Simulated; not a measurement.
# MoPt2: one candidate structure

Where does MoPt2 go from the start given, structure reported for this formula (Immm, No. 71)?

Computed with an electronic-structure code (DFT PBE, scalar-relativistic, plane waves, PAW, unless a step's input says otherwise).

### Step 1. The starting structure

It takes space group Immm (No. 71, orthorhombic). The conventional cell has a = 2.748 Å, b = 3.915 Å, c = 8.238 Å, α = 90.00°, β = 90.00°, γ = 90.00°. Mo (site symmetry mmm) has 10 Pt at 2.68 to 2.91 Å and 2 Mo at 2.75 Å as nearest neighbours. Pt (site symmetry mm2) has 3 Pt at 2.42 to 2.75 Å and 4 Mo at 2.68 Å as nearest neighbours.

Coordinates:

```cif
data_structure
_symmetry_space_group_name_H-M 'P 1'
_symmetry_Int_Tables_number 1
_cell_length_a 4.7630
_cell_length_b 4.7630
_cell_length_c 4.7630
_cell_angle_alpha 146.467
_cell_angle_beta 131.467
_cell_angle_gamma 60.281
_cell_volume 44.31
loop_
_atom_site_label
_atom_site_type_symbol
_atom_site_fract_x
_atom_site_fract_y
_atom_site_fract_z
_atom_site_occupancy
Mo1 Mo 0.00000 0.00000 0.00000 1
Pt1 Pt 0.35300 0.35300 0.00000 1
Pt2 Pt 0.64700 0.64700 0.00000 1
```

### Step 2. Quick check of gap, pressure and forces

input.yaml

```yaml
crystal:
  lattice:
    - [-1.374, 1.9575, 4.119]
    - [1.374, -1.9575, 4.119]
    - [1.374, 1.9575, -4.119]
  atoms:
    - { symbol: Mo, position: [0.0, 0.0, 0.0] }
    - { symbol: Pt, position: [0.353, 0.353, 0.0] }
    - { symbol: Pt, position: [0.647, 0.647, 0.0] }
basis:
  ecutwfc: 420
kpoints:
  mp_grid: { grid: [8, 8, 8] }
hamiltonian:
  xc: pbe
scf:
  occupations: { method: gaussian, width: 0.1 }
  lower_state_search: "off"
output:
  forces: true
  stress: true
  eigenvalues: true
```

Launch:

```bash
dft run input.yaml --threads 1 --pin off --max-ram 2560MiB --backend cpu --events-out ev --progress --plain --runs-dir out
```

The program printed (excerpt; [...] marks lines left out):

```text
[...]
SCF converged after 6 iterations
Free energy (F): -30002.486613 eV
[...]
E sigma→0 (E₀):  -30002.481125 eV
Entropy (-TS):   -0.010977 eV (-3.659 meV/atom)
Fermi energy:    23.796450 eV
[...]
--- Forces (eV/Å), atoms counted from 1 ---
  atom   1  Mo     0.00000000     0.00000000     0.00000000
  atom   2  Pt     0.00000000    -0.00000000    -5.12372669
  atom   3  Pt     0.00000000     0.00000000     5.12372669
[...]
--- Stress (GPa, compression-positive) ---
       12.288977      -0.000000       0.000000
       -0.000000      15.480739       0.000000
        0.000000       0.000000      37.352902
  P = ⅓ Tr σ = 21.7075 GPa (217.075 kbar)
--- Band table (eV; the first three rows and the last of 95) ---
[...]
```

It took 5.8 s on 1 thread of Arm Neoverse V1, shared host; peak memory 0.37 GiB.

Read-out: pressure 21.7 GPa, largest force 5.12 eV/Å, gap on this mesh none (metal). With stress or forces this large, a rough relaxation on a coarse mesh goes ahead of the careful one.

(Continued in part 2 of 3.)
